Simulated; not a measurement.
**LaSe: stress in a strained cell**

Aim: deform LaSe (equal xx and yy strain of +1 %) and compute stress, forces and field gradients with LAPW, PAW and all-electron datasets made for the crystal.

Computed with an electronic-structure code (DFT PBEsol, scalar-relativistic, unless a step's input says otherwise).

## (1) Starting point

The structure is cubic, space group Fm-3m (No. 225). The conventional cell has a = 6.048 Å, b = 6.048 Å, c = 6.048 Å, α = 90.00°, β = 90.00°, γ = 90.00°. La (site symmetry m-3m) has 6 Se at 3.02 Å as nearest neighbours. Se (site symmetry m-3m) has 6 La at 3.02 Å as nearest neighbours.

As a file:

```
La Se
1.0
     0.00000    3.02400    3.02400
     3.02400    0.00000    3.02400
     3.02400    3.02400    0.00000
La Se
1 1
Direct
  0.00000 0.00000 0.00000
  0.50000 0.50000 0.50000
```

Atoms are numbered in the order of the input: La1, Se2.

## (2) After the deformation

Space group Fm-3m before, I4/mmm after.

## (3) All-electron LAPW

Input file input.yaml:

```yaml
crystal:
  lattice:
    - [0.0, 3.05424, 3.024]
    - [3.05424, 0.0, 3.024]
    - [3.05424, 3.05424, 0.0]
  atoms:
    - { symbol: La, position: [0.0, 0.0, 0.0] }
    - { symbol: Se, position: [0.5, 0.5, 0.5] }
kpoints:
  mp_grid: { grid: [7, 7, 7] }
  band_path:
    path:
      - [0.0, 0.0, 0.0]
      - [0.0, 0.5, 0.5]
      - [0.25, 0.75, 0.5]
      - [0.0, 0.5, 0.0]
      - [0.0, 0.0, 0.0]
      - [0.5, 0.5, 0.0]
      - [0.3775125, 0.6224875, 0.0]
      - [-0.3775125, 0.3775125, 0.0]
      - [0.0, 0.0, 0.0]
    npoints: 5
scf:
  occupations: { method: fermi_dirac, width: 0.02 }
hamiltonian:
  xc: pbesol
  pseudopotentials: { kind: all_electron, lapw: { basis_error: 0.00025 } }
output:
  forces: true
  stress: true
  eigenvalues: true
```

Started as:

```
$ dft run input.yaml --threads 1 --pin off --max-ram 3072MiB --backend cpu --events-out ev --progress --plain --runs-dir out
```

The program printed (excerpt; [...] marks lines left out):

```text
LAPW: plane waves up to 7.318 Å⁻¹, error target 2.5e-4 eV per atom; small_component_spin mean_spin; Se in spheres of 1.489 Å, 24 of its electrons in bands, Dirac shells []; La in spheres of 1.535 Å, 29 of its electrons in bands, Dirac shells []
[...]
Pseudopotentials: kind: all_electron
Pseudopotential: La, LAPW, valence charge 29, Koelling and Harmon's equation, gaussian nucleus
Pseudopotential: Se, LAPW, valence charge 24, Koelling and Harmon's equation, gaussian nucleus
Functional definition: PBEsol
[...]
Crystal: 2 atoms, lattice volume = 56.418 Å³
Basis set: ecut = 204.0616666619496 eV, 339 PW (Γ), exchange–correlation at level 2
Bands: 32, of which v1, the nominal top of the filled ones, is band 27 counted from 1 (26 counted from 0)
Symmetry: 16 space group operations
Space group: I4/mmm (ITA 139), of the structure as read, at distance tolerance 3.8e-5 Å
k-points: 40 of 343
[...]
SCF iter   1: F=—  HF=-297104.314938 eV  |F-HF|=—  |Δ(HF+E_count)|=         —  Δρ=1.36e-2  dr2=2.13e-1  ethr=4.03e-4  ⟨swp⟩=2.3  Hψ=8108  notcnv=0
[...]
the basis was enlarged: its passes take 170.8 KiB over the memory plan, 1 of 1 planned eigensolver slots
[...]
SCF iter   9: F=-297104.247937 eV  HF=-297104.247937 eV  |F-HF|=2.67e-8  |Δ(HF+E_count)|=   7.28e-8  Δρ=7.48e-6  dr2=6.27e-8  ethr=5.45e-10  ⟨swp⟩=2.9  Hψ=3998  notcnv=0
[...]
NSCF: frozen V_eff on 41 k-points
SCF converged after 9 iterations
Free energy (F): -297104.247937 eV
[...]
E sigma→0 (E₀):  -297104.246205 eV
Entropy (-TS):   -0.003464 eV (-1.732 meV/atom)
Fermi energy:    14.182967 eV
[...]
--- Forces (eV/Å), atoms counted from 1 ---
  atom   1  La     0.00000000    -0.00000000    -0.00000000
  atom   2  Se    -0.00000000     0.00000000     0.00000000
[...]
--- Stress (GPa, compression-positive) ---
       -2.824593       0.000000      -0.000000
        0.000000      -2.824593      -0.000000
       -0.000000      -0.000000      -1.406985
  P = ⅓ Tr σ = -2.3521 GPa (-23.521 kbar)
--- Band table (eV; the first three rows and the last of 40) ---
[...]
```

Run time: 9.6 s. Hardware: 1 thread of Intel Xeon 6975P-C (Granite Rapids), shared host; peak memory 0.4 GiB.

This run gives: pressure -2.35 GPa; no gap.

## (4) PAW with frozen cores

Input file input.yaml:

```yaml
crystal:
  lattice:
    - [0.0, 3.05424, 3.024]
    - [3.05424, 0.0, 3.024]
    - [3.05424, 3.05424, 0.0]
  atoms:
    - { symbol: La, position: [0.0, 0.0, 0.0] }
    - { symbol: Se, position: [0.5, 0.5, 0.5] }
kpoints:
  mp_grid: { grid: [7, 7, 7] }
scf:
  occupations: { method: fermi_dirac, width: 0.02 }
hamiltonian:
  xc: pbesol
  pseudopotentials: { kind: paw }
output:
  forces: true
  stress: true
  eigenvalues: true
  efg: { contact_densities: true }
  write_density: true
  write_potential: true
  elf: true
  volumetric_format: npy
```

Started as:

```
$ dft run input.yaml --threads 1 --pin off --max-ram 3072MiB --backend cpu --events-out ev --progress --plain --runs-dir out
```

The program printed (excerpt; [...] marks lines left out):

```text
La: output.efg is read without spin–orbit coupling, which moves field gradients at and beside such atoms by some per cent and up to a factor of two; PAW files take it under magnetization.noncollinear and magnetization.spin_orbit
[...]
Pseudopotentials: kind: paw
Pseudopotential: La, paw, valence charge 11, recommended cutoff 420 eV (normal)
Pseudopotential: Se, paw, valence charge 16, recommended cutoff 420 eV (normal)
Functional definition: PBEsol
[...]
Crystal: 2 atoms, lattice volume = 56.418 Å³
Basis set: ecut = 420 eV, 1099 PW (Γ), exchange–correlation on 60×60×60 points (8 copies of the dense FFT grid, shifted against one another)
Bands: 18, of which v1, the nominal top of the filled ones, is band 14 counted from 1 (13 counted from 0)
Symmetry: 16 space group operations
Space group: I4/mmm (ITA 139), of the structure as read, at distance tolerance 3.8e-5 Å
k-points: 40 of 343
[...]
  atom   1  La     0.00000000     0.00000000    -0.00000000
  atom   2  Se    -0.00000000    -0.00000000    -0.00000000
[...]
--- Stress (GPa, compression-positive) ---
       -2.845979       0.000000      -0.000000
        0.000000      -2.845979      -0.000000
       -0.000000      -0.000000      -1.427108
  P = ⅓ Tr σ = -2.3730 GPa (-23.730 kbar)
--- PAW observables at the nuclei: V_zz in 10²¹ V/m², potentials from the cell's mean, atoms counted from 1 ---
  atom   1  La V_zz =    -1.564813   η = 0.0000   by run symmetry: allowed
            electrostatic potential = -9876.022813 V   contact ρ = 2244005.519848 e/Å³
  atom   2  Se V_zz =    -1.027926   η = 0.0000   by run symmetry: allowed
            electrostatic potential = -4713.921261 V   contact ρ = 262388.196026 e/Å³
--- Band table (eV; the first three rows and the last of 40) ---
  k-point 0: bands = ["-36.6451", "-36.6419", "-36.6364", "-36.6336", "-36.6336", "-21.3871", "-4.9637", "-4.9578", "-4.9578", "-2.2513", "8.9256", "8.9256", "8.9635", "11.9392", "11.9392", "12.0195", "12.7507", "12.8230"]
[...]
```

It took 3.1 s on 1 thread of Intel Xeon 6975P-C (Granite Rapids), shared host; peak memory 0.49 GiB.

Read from it: pressure -2.37 GPa; no gap; Vzz La1 -1.56 (η = 0.00), Se2 -1.03 (η = 0.00) (10²¹ V/m²).

The fields are shown in the conventional cell of this run's space group, carried over from its grid by interpolation.

Density in a lattice plane of the grid's cell (edges 4.32 and 6.05 Å, at 0.000 of the third edge), which holds La and Se.

Ten even steps from '0' (0.04 e/Å³) to '9' (45.31 e/Å³):
```
000000000000000000
000000000000000000
000000000000000000
000000000000000000
000000000000000000
000000000000000000
000000000000000000
000000000000000000
420000000000000002
961000000000000016
420000000000000002
000000000000000000
000000000000000000
000000000000000000
000000000000000000
000000000000000000
000000000000000000
000000000000000000
000000000000000000
000000000000000000
```
Columns run along the first of these edges and rows up along the second, over one cell in 18 and 20 even steps from the bottom left corner. Atoms in the plane (fractional): La at (0.00, 0.00), Se at (0.00, 0.50).

ELF in the same plane.

Values, 12 rows by 8 columns:
```
0.54 0.83 0.54 0.08 0.11 0.08 0.54 0.83
0.73 0.57 0.15 0.09 0.14 0.09 0.15 0.57
0.23 0.20 0.16 0.14 0.15 0.14 0.16 0.20
0.77 0.74 0.57 0.24 0.14 0.24 0.57 0.74
0.56 0.76 0.74 0.34 0.11 0.34 0.74 0.76
0.08 0.61 0.76 0.38 0.10 0.38 0.76 0.61
0.56 0.76 0.74 0.34 0.11 0.34 0.74 0.76
0.77 0.74 0.57 0.24 0.14 0.24 0.57 0.74
0.23 0.20 0.16 0.14 0.15 0.14 0.16 0.20
0.73 0.57 0.15 0.09 0.14 0.09 0.15 0.57
0.54 0.83 0.54 0.08 0.11 0.08 0.54 0.83
0.02 0.63 0.67 0.08 0.10 0.08 0.67 0.63
```
Columns run along the first of these edges and rows up along the second, over one cell in 8 and 12 even steps from the bottom left corner. Atoms in the plane (fractional): La at (0.00, 0.00), Se at (0.00, 0.50).

Both are smooth fields of the valence electrons: close to the nuclei they are not physical.

Outside the cores ELF peaks at 0.80 in the shell around Se, 0.9 Å from Se.

## (5) All-electron PAW on datasets made for the crystal

Changes to input.yaml since step 4:

```diff
@@ -14,3 +14,3 @@
   xc: pbesol
-  pseudopotentials: { kind: paw }
+  pseudopotentials: { kind: all_electron, datasets: crystal }
 output:
@@ -20,5 +20 @@
   efg: { contact_densities: true }
-  write_density: true
-  write_potential: true
-  elf: true
-  volumetric_format: npy
```

Started as:

```
$ dft run input.yaml --threads 1 --pin off --max-ram 3072MiB --backend cpu --events-out ev --progress --plain --runs-dir out
```

The program printed (excerpt; [...] marks lines left out):

```text
[...]
band count auto-derived: 22 (N_el = 17.0; filled up to band 9; 13 by the electrons, moments and atoms)
La: output.efg is read without spin–orbit coupling, which moves field gradients at and beside such atoms by some per cent and up to a factor of two; PAW files take it under magnetization.noncollinear and magnetization.spin_orbit
[...]
Pseudopotentials: kind: all_electron
Pseudopotential: La, paw, valence charge 11, recommended cutoff 260 eV (normal), Koelling and Harmon's equation, gaussian nucleus
Pseudopotential: Se, paw, valence charge 16, recommended cutoff 260 eV (normal), Koelling and Harmon's equation, gaussian nucleus
Functional definition: PBEsol
[...]
Crystal: 2 atoms, lattice volume = 56.418 Å³
Basis set: ecut = 260 eV, 535 PW (Γ), exchange–correlation on 48×48×48 points (8 copies of the dense FFT grid, shifted against one another)
[...]
--- Stress (GPa, compression-positive) ---
       -2.825432       0.000000      -0.000000
        0.000000      -2.825432      -0.000000
       -0.000000      -0.000000      -1.408410
  P = ⅓ Tr σ = -2.3531 GPa (-23.531 kbar)
  It holds what live shells' own plane waves past their cutoff add
--- PAW observables at the nuclei: V_zz in 10²¹ V/m², potentials from the cell's mean, atoms counted from 1 ---
  atom   1  La V_zz =    -1.598389   η = 0.0000   by run symmetry: allowed
            electrostatic potential = -9873.775831 V   contact ρ = 2243553.921485 e/Å³
  atom   2  Se V_zz =    -1.038435   η = -0.0000   by run symmetry: allowed
            electrostatic potential = -4712.264054 V   contact ρ = 262456.167094 e/Å³
--- Band table (eV; the first three rows and the last of 40) ---
  k-point 0: bands = ["-19.1455", "-2.7232", "-2.7170", "-2.7170", "-0.0116", "11.1656", "11.1656", "11.2035", "14.1786", "14.1786", "14.2589", "14.9900", "15.0618", "15.1916", "15.2392", "15.8164", "15.8164", "15.8214", "16.2451", "16.2451"]
[...]
```

Run time: 6.5 s. Hardware: 1 thread of Intel Xeon 6975P-C (Granite Rapids), shared host; peak memory 0.58 GiB.

In short: pressure -2.35 GPa; no gap; Vzz La1 -1.60 (η = 0.00), Se2 -1.04 (η = 0.00) (10²¹ V/m²).

## (6) Side by side

Stress (GPa, compression positive):

```csv
method,xx,yy,zz,yz,xz,xy
LAPW,-2.82,-2.82,-1.41,0.00,0.00,0.00
PAW,-2.85,-2.85,-1.43,0.00,0.00,0.00
crystal datasets,-2.83,-2.83,-1.41,0.00,0.00,0.00
```

```
          method  pressure (GPa)  Vzz La1 (10²¹ V/m²)  Vzz Se2 (10²¹ V/m²)  SCF cycles, all passes
            LAPW           -2.35                    –                    –                       9
             PAW           -2.37                -1.56                -1.03                       6
crystal datasets           -2.35                -1.60                -1.04                       9
```

## (7) Outcome

| quantity | value |
| --- | --- |
| pressure | LAPW -2.35, PAW -2.37, crystal datasets -2.35 GPa |
| largest shear or deviatoric stress (LAPW) | 0.95 GPa |

**Reading.** The largest part of the stress beyond the pressure is 0.95 GPa in size, in the zz component; the atoms are carried along and not relaxed. No run of the undeformed cell stands beside it, so the pressure holds what the given cell had before the change. PAW: stress within 0.02 GPa of LAPW. Crystal datasets: stress within 0.01 GPa of LAPW. Spin-orbit coupling is left out, though the cell holds La; in elements this heavy it can shift bands and gaps by tenths of an eV.
